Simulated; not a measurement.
Cu3O2:

```
CELL_PARAMETERS angstrom
-2.02298 2.02298 3.67362
2.02298 -2.02298 3.67362
2.02298 2.02298 -3.67362
ATOMIC_POSITIONS crystal
Cu 0.00000 0.00000 0.00000
Cu 0.75000 0.25000 0.50000
Cu 0.25000 0.75000 0.50000
O 0.50000 0.00000 0.50000
O 0.00000 0.50000 0.50000
```

The cell comes from a database or a generator and needn't be the stable form of this composition.

Base run:

* Program: an electronic-structure code
* Functional: revPBE
* Potentials or basis: built-in PAW
* Cutoff: 420 eV (not typed: the program's choice for these potentials)
* k mesh: 9 × 9 × 9
* Occupations: fermi-dirac, width 0.05 eV
* Spin: no spin polarisation

Its results: band gap on the k mesh none (metal or under the smearing width); pressure 4.1 GPa.

Question: The run is repeated on the same cell with these changes: functional from revPBE to PBE. What comes out?

Answer: Band gap on the k mesh none (metal or under the smearing width); pressure 0.7 GPa.

PBE binds more tightly than revPBE, so the same cell stands under less pressure.

Caveats: an odd number of electrons without spin polarisation forces a metal; a magnetic or distorted state may lie lower; the run has no spin polarisation; semilocal functionals often make such compounds metallic where correlation or magnetic order opens a gap, which also shifts bond lengths; the density of states is complete only up to the lowest level of the last band computed; the PAW data sets come from PBE, with cores solved anew for the run's functional, which leaves a small shift of forces and pressure (some runs).

Two timed runs behind this (inputs of 5 atoms) took 23 s of wall time each, on 2 threads of Arm Neoverse V1. Launch command: `dft run input.yaml --threads 2 --pin off --max-ram 5632MiB --backend cpu --events-out ev --progress --plain --runs-dir out`. The hosts were shared, and the program was a development build.
